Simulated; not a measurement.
# LiIn: a listed cell, distorted in several ways

Aim: see how energy, forces, stress and gap of LiIn answer to swapped elements, distortions that keep the symmetry. Nothing is relaxed unless a step says so.

Method: DFT PBEsol, scalar-relativistic, plane waves, PAW.

1 further run of the same task is left out (set aside as unsound or not needed).

## 1. The structure to begin with

It takes space group Fd-3m (No. 227, cubic). The conventional cell has a = 6.786 Å, b = 6.786 Å, c = 6.786 Å, α = 90.00°, β = 90.00°, γ = 90.00°. Around Li (site symmetry -43m) lie 4 Li at 2.94 Å and 4 In at 2.94 Å. Around In (site symmetry -43m) lie 4 Li at 2.94 Å and 4 In at 2.94 Å.

Structure file:

```cif
data_structure
_symmetry_space_group_name_H-M 'P 1'
_symmetry_Int_Tables_number 1
_cell_length_a 4.7984
_cell_length_b 4.7984
_cell_length_c 4.7984
_cell_angle_alpha 60.000
_cell_angle_beta 60.000
_cell_angle_gamma 60.000
_cell_volume 78.12
loop_
_atom_site_label
_atom_site_type_symbol
_atom_site_fract_x
_atom_site_fract_y
_atom_site_fract_z
_atom_site_occupancy
Li1 Li 0.00000 0.00000 0.00000 1
Li2 Li 0.25000 0.25000 0.25000 1
In1 In 0.50000 0.50000 0.50000 1
In2 In 0.75000 0.75000 0.75000 1
```

The structure comes from the Crystallography Open Database.

## 2. A change within the space group

What differs from the listed cell: strain xx, yy, zz, yz, xz, xy = +3.5, +3.5, +3.5, +0.0, +0.0, +0.0 %.

input.yaml reads:

```yaml
crystal:
  lattice:
    - [0.0, 3.51334971, 3.51334971]
    - [3.51334971, 0.0, 3.51334971]
    - [3.51334971, 3.51334971, 0.0]
  atoms:
    - { symbol: Li, position: [0.0, 0.0, 0.0] }
    - { symbol: Li, position: [0.25, 0.25, 0.25] }
    - { symbol: In, position: [0.5, 0.5, 0.5] }
    - { symbol: In, position: [0.75, 0.75, 0.75] }
basis:
  ecutwfc: 420
kpoints:
  mp_grid: { grid: [12, 12, 12] }
hamiltonian:
  xc: pbesol
scf:
  occupations: { method: gaussian, width: 0.1 }
output:
  forces: true
  stress: true
  eigenvalues: true
  write_density: true
  write_potential: true
  elf: true
  volumetric_format: npy
```

The run is started by

```bash
dft run input.yaml --threads 1 --pin off --max-ram 1331MiB --backend cpu --events-out ev --progress --plain --runs-dir out
```

Log:

```text
Warning: RAYON_NUM_THREADS=1 ignored (pool sized by the plan → 1); use --threads N
Engine: dft, x86_64-unknown-linux-gnu
Pseudopotentials: kind: paw
Pseudopotential: Li, paw, valence charge 3, recommended cutoff 420 eV (normal), Li.paw
Pseudopotential: In, paw, valence charge 13, recommended cutoff 420 eV (normal), In.paw
Functional definition: PBEsol
  exchange = pbesol_x
  correlation = pbesol_c
Crystal: 4 atoms, lattice volume = 86.735 Å³
Basis set: ecut = 420 eV, 1687 PW (Γ), exchange–correlation on 72×72×72 points (8 copies of the dense FFT grid, shifted against one another)
Bands: 20, of which v1, the nominal top of the filled ones, is band 16 counted from 1 (15 counted from 0)
Symmetry: 48 space group operations
Space group: Fd-3m (ITA 227), of the structure as read, at distance tolerance 4.4e-5 Å
k-points: 72 of 1728
Non-local potential: Li, projectors of the file, l = 0: 3, l = 1: 2, l = 2: 1
Non-local potential: In, projectors of the file, l = 0: 2, l = 1: 2, l = 2: 2, l = 3: 2
PAW form: soft (Blöchl's): semilocal exchange-correlation on the pseudo side does not see the compensation charge
PAW frozen core: In, regenerated for the run's functional, and the local potential with it (the file was generated under x = pbe(κ = 0.804, μ = 0.2195149727645171), c = pbe(β = 0.06672455060314922))
PAW one-centre angular grid: Li, 110 points (default); XC on 64 Gauss nodes
PAW one-centre angular grid: In, 590 points (default); XC on 64 Gauss nodes
Initial density: superposition of atomic densities (neutral atoms: chi_scale 0, normalization atom), corrected by the library's trained network
Initial wavefunctions: pseudopotential atomic-orbital guess
Functional: x = pbesol(κ = 0.804, μ = 0.12345679012345678), c = pbesol(β = 0.046)
SCF iter   1: F=—  HF=-11457.929692 eV  |F-HF|=—  |Δ(HF+E_count)|=         —  Δρ=2.94e-3  dr2=3.57e-3  ethr=1.77e-3  ⟨swp⟩=5.5  Hψ=6865  notcnv=0
preconditioner: auto → Kerker (q_TF=auto, 2.311 Å⁻¹)  [metal: Δε(μ)=0.022 eV  Ē_g=13.861 eV  σ=0.100 eV  W_gap=0.12  n_scr=14 (ndim 8)  ℏωp=21.1 eV  f_vac=0.000  D(μ)=0.96/eV (n_scr^D=0)]
SCF iter   2: F=—  HF=-11457.926414 eV  |F-HF|=—  |Δ(HF+E_count)|=   3.28e-3  Δρ=1.65e-3  dr2=1.17e-3  ethr=1.11e-5  ⟨swp⟩=2.3  Hψ=3110  notcnv=0
SCF iter   3: F=—  HF=-11457.926069 eV  |F-HF|=—  |Δ(HF+E_count)|=   3.45e-4  Δρ=3.48e-4  dr2=7.66e-5  ethr=3.64e-6  ⟨swp⟩=2.0  Hψ=2476  notcnv=0  defer=2
SCF iter   4: F=—  HF=-11457.926037 eV  |F-HF|=—  |Δ(HF+E_count)|=   3.20e-5  Δρ=9.84e-5  dr2=7.45e-6  ethr=2.40e-7  ⟨swp⟩=2.0  Hψ=2349  notcnv=0  defer=2
SCF iter   5: F=—  HF=-11457.926039 eV  |F-HF|=—  |Δ(HF+E_count)|=   2.43e-6  Δρ=3.93e-5  dr2=1.50e-6  ethr=2.33e-8  ⟨swp⟩=2.0  Hψ=2390  notcnv=0  defer=2
SCF iter   6: F=—  HF=-11457.926039 eV  |F-HF|=—  |Δ(HF+E_count)|=   2.61e-7  Δρ=9.20e-6  dr2=1.41e-7  ethr=4.70e-9  ⟨swp⟩=3.0  Hψ=2552  notcnv=0  defer=2
SCF iter   7: F=-11457.926039 eV  HF=-11457.926039 eV  |F-HF|=5.07e-9  |Δ(HF+E_count)|=   4.97e-8  Δρ=2.40e-6  dr2=5.78e-9  ethr=3.13e-10  ⟨swp⟩=8.1  Hψ=8374  notcnv=0
SCF 1 converged in 7 iterations: F = -11457.926039 eV  dr2 = 5.78e-9
SCF converged after 7 iterations
Free energy (F): -11457.926039 eV
Harris-Foulkes:  -11457.926039 eV  (|F-HF|=5.07e-9)
Internal energy: -11457.921185 eV  (E = F + TS)
E sigma→0 (E₀):  -11457.923612 eV
Entropy (-TS):   -0.004854 eV (-1.213 meV/atom)
Fermi energy:    7.212540 eV
--- Per-component energies (eV) ---
  E_band       = -283.081004
  E_kinetic    = 527.774279
  E_local      = -2841.481750  (includes V_loc(G=0)·N_el)
  E_nonlocal   = 667.787183
  E_hartree    = 1107.705118
  E_xc         = -448.024373
  E_vxc        = -227.021775  (∫ρ·V_xc dr)
  E_paw        = -8204.834255  (= ΣΔE_a)
  E_vpaw       = -625.553409  (= ΣTr[D̂ρ^β])
  E_aug_tail   = 0.000072  (compensation charges beyond the density's cutoff)
  E_ewald      = -2267.319265
  E_core_change = 0.471805  (= ΣΔE_core)
  E_smearing   = -0.004854  (= −TS)
  E_closure    = -0.000000  (closes the sum)
  Σ components = -11457.926039   (vs F -11457.926039, Δ=0.00e0)
--- Forces (eV/Å), atoms counted from 1 ---
  atom   1  Li    -0.00000000    -0.00000000    -0.00000000
  atom   2  Li    -0.00000000    -0.00000000     0.00000000
  atom   3  In     0.00000000     0.00000000     0.00000000
  atom   4  In     0.00000000     0.00000000    -0.00000000
  max |Σ_I F_I| component: 2.78e-17 eV/Å
--- Stress (GPa, compression-positive) ---
       -3.175090       0.000000      -0.000000
        0.000000      -3.175090       0.000000
       -0.000000      -0.000000      -3.175090
  P = ⅓ Tr σ = -3.1751 GPa (-31.751 kbar)
--- Band table (eV; the first three rows and the last of 72) ---
  k-point 0: bands = ["-39.6772", "-39.6640", "-7.7365", "-7.7365", "-7.7365", "-7.6938", "-7.6938", "-7.4119", "-7.4119", "-7.4119", "-7.3704", "-7.3704", "-1.4625", "7.2258", "7.9097", "7.9097", "7.9097", "8.3270", "8.3270", "8.3270"]
  k-point 1: bands = ["-39.6770", "-39.6642", "-7.7434", "-7.7434", "-7.7351", "-7.6846", "-7.6846", "-7.4170", "-7.4170", "-7.4137", "-7.3663", "-7.3663", "-1.4057", "6.3963", "7.5897", "7.5897", "7.6772", "8.6990", "8.6990", "9.2643"]
  k-point 2: bands = ["-39.6765", "-39.6647", "-7.7546", "-7.7546", "-7.7315", "-7.6677", "-7.6677", "-7.4271", "-7.4271", "-7.4185", "-7.3589", "-7.3589", "-1.2368", "5.1883", "7.2141", "7.2141", "7.4705", "9.0554", "9.0554", "10.2341"]
  k-point 71: bands = ["-39.6706", "-39.6706", "-7.8030", "-7.8030", "-7.6172", "-7.6172", "-7.5430", "-7.5430", "-7.4956", "-7.4956", "-7.3082", "-7.3082", "1.3004", "1.3004", "4.2281", "4.2281", "9.0387", "9.0387", "10.3086", "10.3086"]
```

Run time: 10 s. Hardware: 1 thread of an x86-64 CPU, shared host; peak memory 0.47 GiB.

Axes a, b and c in the maps are those of this run's conventional cell (a, b, c = 7.027, 7.027, 7.027 Å).

Density in a lattice plane of the grid's cell (edges 7.03 and 7.03 Å, at 0.000 of the third edge), which holds Li and In.

Ten even steps from ' ' (0.05 e/Å³) to '@' (12.20 e/Å³):
```
::..                ..==**==..                ..
                      ......                    
                                                
                                                
                                                
                                                
                                                
....                                          ..
**==..                ..::..                ..==
@@##::                --##--                ::##
**==..                ..::..                ..==
....                                          ..
                                                
                                                
                                                
                                                
                                                
                      ......                    
::..                ..==**==..                ..
##--                ::##@@##::                --
```
Columns run along the first of these edges and rows up along the second, over one cell in 24 and 20 even steps from the bottom left corner. Atoms in the plane (fractional): Li at (0.00, 0.00), Li at (0.50, 0.50), In at (0.00, 0.50), In at (0.50, 0.00).

ELF in the same plane.

Values, 12 rows by 12 columns:
```
0.29 0.02 0.24 0.39 0.30 0.27 0.13 0.27 0.30 0.39 0.24 0.00
0.15 0.24 0.34 0.39 0.42 0.30 0.25 0.30 0.42 0.39 0.34 0.24
0.38 0.39 0.39 0.38 0.39 0.39 0.38 0.39 0.39 0.38 0.39 0.39
0.25 0.30 0.42 0.39 0.34 0.24 0.15 0.24 0.34 0.39 0.42 0.30
0.13 0.27 0.30 0.39 0.24 0.02 0.29 0.00 0.24 0.39 0.30 0.27
0.00 0.13 0.25 0.38 0.15 0.29 1.00 0.29 0.15 0.38 0.25 0.13
0.13 0.27 0.30 0.39 0.24 0.00 0.29 0.02 0.24 0.39 0.30 0.27
0.25 0.30 0.42 0.39 0.34 0.24 0.15 0.24 0.34 0.39 0.42 0.30
0.38 0.39 0.39 0.38 0.39 0.39 0.38 0.39 0.39 0.38 0.39 0.39
0.15 0.24 0.34 0.39 0.42 0.30 0.25 0.30 0.42 0.39 0.34 0.24
0.29 0.00 0.24 0.39 0.30 0.27 0.13 0.27 0.30 0.39 0.24 0.02
1.00 0.29 0.15 0.38 0.25 0.13 0.00 0.13 0.25 0.38 0.15 0.29
```
Columns run along the first of these edges and rows up along the second, over one cell in 12 and 12 even steps from the bottom left corner. Atoms in the plane (fractional): Li at (0.00, 0.00), Li at (0.50, 0.50), In at (0.00, 0.50), In at (0.50, 0.00).

Both are smooth fields of the valence electrons: close to the nuclei they are not physical.

## 3. The same system, input altered

input.yaml reads:

```yaml
crystal:
  lattice:
    - [0.0, 1.85918386, 1.85918386]
    - [1.85918386, 0.0, 1.85918386]
    - [1.85918386, 1.85918386, 0.0]
  atoms:
    - { symbol: Li, position: [0.0, 0.0, 0.0] }
    - { symbol: Li, position: [0.25, 0.25, 0.25] }
    - { symbol: In, position: [0.5, 0.5, 0.5] }
    - { symbol: In, position: [0.75, 0.75, 0.75] }
basis:
  ecutwfc: 420
kpoints:
  mp_grid: { grid: [12, 12, 12] }
hamiltonian:
  xc: pbesol
scf:
  occupations: { method: gaussian, width: 0.1 }
  max_iter: 75
output:
  forces: true
  eigenvalues: true
  stress: true
```

The run is started by

```bash
dft run input.yaml --threads 1 --pin off --max-ram 1331MiB --backend cpu --events-out ev --progress --plain --runs-dir out
```

Log, shortened:

```text
Warning: RAYON_NUM_THREADS=1 ignored (pool sized by the plan → 1); use --threads N
[...]
Pseudopotentials: kind: paw
Pseudopotential: Li, paw, valence charge 3, recommended cutoff 420 eV (normal), Li.paw
Pseudopotential: In, paw, valence charge 13, recommended cutoff 420 eV (normal), In.paw
Functional definition: PBEsol
[...]
Crystal: 4 atoms, lattice volume = 12.853 Å³
Basis set: ecut = 420 eV, 259 PW (Γ), exchange–correlation on 36×36×36 points (8 copies of the dense FFT grid, shifted against one another)
Bands: 20, of which v1, the nominal top of the filled ones, is band 16 counted from 1 (15 counted from 0)
Symmetry: 48 space group operations
Space group: Fd-3m (ITA 227), of the structure as read, at distance tolerance 2.3e-5 Å
k-points: 72 of 1728
[...]
SCF iter   1: F=—  HF=-11309.673108 eV  |F-HF|=—  |Δ(HF+E_count)|=         —  Δρ=4.66e-1  dr2=1.24e1  ethr=1.77e-3  ⟨swp⟩=31.6  Hψ=22386  notcnv=0  defer=1
[...]
SCF converged after 7 iterations
Free energy (F): -11300.526829 eV
[...]
E sigma→0 (E₀):  -11300.526829 eV
Fermi energy:    62.305833 eV
[...]
--- Forces (eV/Å), atoms counted from 1 ---
  atom   1  Li     0.00000000    -0.00000000     0.00000000
  atom   2  Li     0.00000000     0.00000000    -0.00000000
  atom   3  In    -0.00000000    -0.00000000     0.00000000
  atom   4  In     0.00000000    -0.00000000    -0.00000000
[...]
--- Stress (GPa, compression-positive) ---
     3730.810118       0.000000      -0.000000
        0.000000    3730.810118       0.000000
        0.000000      -0.000000    3730.810118
  P = ⅓ Tr σ = 3730.8101 GPa (37308.101 kbar)
--- Band table (eV; the first three rows and the last of 72) ---
  k-point 0: bands = ["1.7047", "5.8743", "24.5299", "24.5299", "27.4532", "27.4532", "27.4532", "34.4638", "34.4638", "34.4638", "40.5751", "40.5751", "42.9638", "56.8185", "56.8185", "56.8185", "68.6157", "68.6157", "68.6157", "76.6860"]
[...]
```

Wall time 3.5 s (1 thread of an x86-64 CPU, shared host); peak memory 0.35 GiB.

## 4. A look at that input

This run ends as converged. It gives a pressure of 3731 GPa, far from the sound run.

Lengths in ångström are taken as bohr, or scaled as if they were, so every distance is 0.53 of its value. The shortest distance in the input is 1.61 Å, between atoms 1 (Li) and 2 (Li).

The cure: give the lengths in the unit that the input reads.

```
    run     ending   energy change  pressure (GPa)  gap (eV)  force (eV/Å)  cycles   time
 step 2  converged               0            -3.2      0.00          0.00       7   10 s
altered  converged  +39.35 eV/atom          3730.8      1.62          0.00       7  3.5 s
```

Changing the structure moves the energy by +39.35 eV/atom, and the pressure goes from -3.2 to 3730.8 GPa and a gap of 1.62 eV opens on the mesh.

(Continued in part 2 of 2.)
